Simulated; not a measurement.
# The series with 44 electrons, Ru to U⁴⁸⁺

The task here is to estimate one member of a computed series from the others.

Method: scalar-relativistic Kohn-Sham, PBE, spin-polarised, spherical densities, finite nucleus; open shells are filled with parallel spins first. Code: a radial shooting solver on a logarithmic mesh, Libxc functionals.

### Starting point

| Quantity | Value |
| --- | --- |
| electrons | 44 |
| ions | Ru, Ag³⁺, Sn⁶⁺, I⁹⁺, Ba¹²⁺, Pr¹⁵⁺, Sm¹⁸⁺, Tb²¹⁺, Er²⁴⁺, Lu²⁷⁺, W³⁰⁺, Ir³³⁺, Hg³⁶⁺, Bi³⁹⁺, Rn⁴²⁺, Ac⁴⁵⁺, U⁴⁸⁺ |
| configuration | NIST ground configuration of each |

The first run:

Settings of this run:

```text
Z 44
configuration [Kr] 4d7 5s1
relativity scalar-relativistic
functional pbe,pbe
spin polarised
nucleus finite rms 4.4809 fm
c 137.035999084
```

The run is started by

```
$ python run_ks.py task.json out
```

All runs below come from this command, one after another.

Steps of the session up to this table: Ru, [Kr] 4d7 5s1; Ag³⁺, [Kr] 4d8; Sn⁶⁺, [Kr] 4d8; I⁹⁺, [Kr] 4d8; Ba¹²⁺, [Kr] 4d8; Pr¹⁵⁺, [Kr] 4d8; Sm¹⁸⁺, [Kr] 4d8; Tb²¹⁺, [Kr] 4d8; Er²⁴⁺, [Kr] 4d8; Lu²⁷⁺, [Kr] 4d8; W³⁰⁺, [Kr] 4d8; Ir³³⁺, [Kr] 4d8; Hg³⁶⁺, [Kr] 4d8; Bi³⁹⁺, [Kr] 4d8; Rn⁴²⁺, [Kr] 4d8; Ac⁴⁵⁺, [Kr] 4d8; U⁴⁸⁺, [Kr] 4d8.

One table of the session follows, with a row left open; its other results are not shown here.

```
  ion  E (hartree)  ε(4p down) (eV)  ε(4d up) (eV)  ε(5s up, empty in some) (eV)  ε(4d down) (eV)
   Ru  -4530.74963          -45.122         -5.965                        -4.761           -3.839
 Ag³⁺  -5313.52679          -95.940        -44.477                       -31.778          -42.874
 Sn⁶⁺  -6167.28657          -171.89        -107.45                       -74.338          -105.49
  I⁹⁺  -7092.68708          -266.42        -188.58                       -129.09          -186.28
Ba¹²⁺   -8090.7787          -378.40        -286.67                       -195.40          -284.06
Pr¹⁵⁺   -9162.8263          -507.38        -401.22                       -273.07          -398.29
Sm¹⁸⁺  -10310.2358          -653.20        -531.94                       -362.05          -528.71
Tb²¹⁺  -11534.7029          -815.83        -678.69                       -462.39          -675.15
Er²⁴⁺  -12837.9075          -995.31        -841.38                       -574.19          -837.55
Lu²⁷⁺            ?                ?              ?                             ?                ?
 W³⁰⁺  -15689.0714          -1405.2        -1214.5                       -832.93          -1210.0
Ir³³⁺  -17241.7038          -1635.9        -1424.9                       -980.33          -1420.2
Hg³⁶⁺  -18882.5759          -1884.0        -1651.2                       -1140.1          -1646.2
Bi³⁹⁺  -20614.7809          -2149.7        -1893.5                       -1312.7          -1888.2
Rn⁴²⁺  -22441.4582          -2433.2        -2151.9                       -1498.3          -2146.2
Ac⁴⁵⁺  -24367.1824          -2734.7        -2426.3                       -1697.6          -2420.4
 U⁴⁸⁺  -26395.0549          -3054.7        -2716.8                       -1910.9          -2710.6
```

Estimate the missing values for Lu²⁷⁺.

**Answer.** E (hartree): -14221.9337; ε(4p down) (eV): -1191.7; ε(4d up) (eV): -1020.0; ε(5s up, empty in some) (eV): -697.63; ε(4d down) (eV): -1015.8. In the column «E (hartree)» it lies between W³⁰⁺ (-15689.0714) and Er²⁴⁺ (-12837.9075).

Run times: 17 timed runs behind this needed 0.25 to 5.9 s of wall time each (median 0.27 s), on one thread of Arm Neoverse N1. The hosts were shared, so the times are rough.
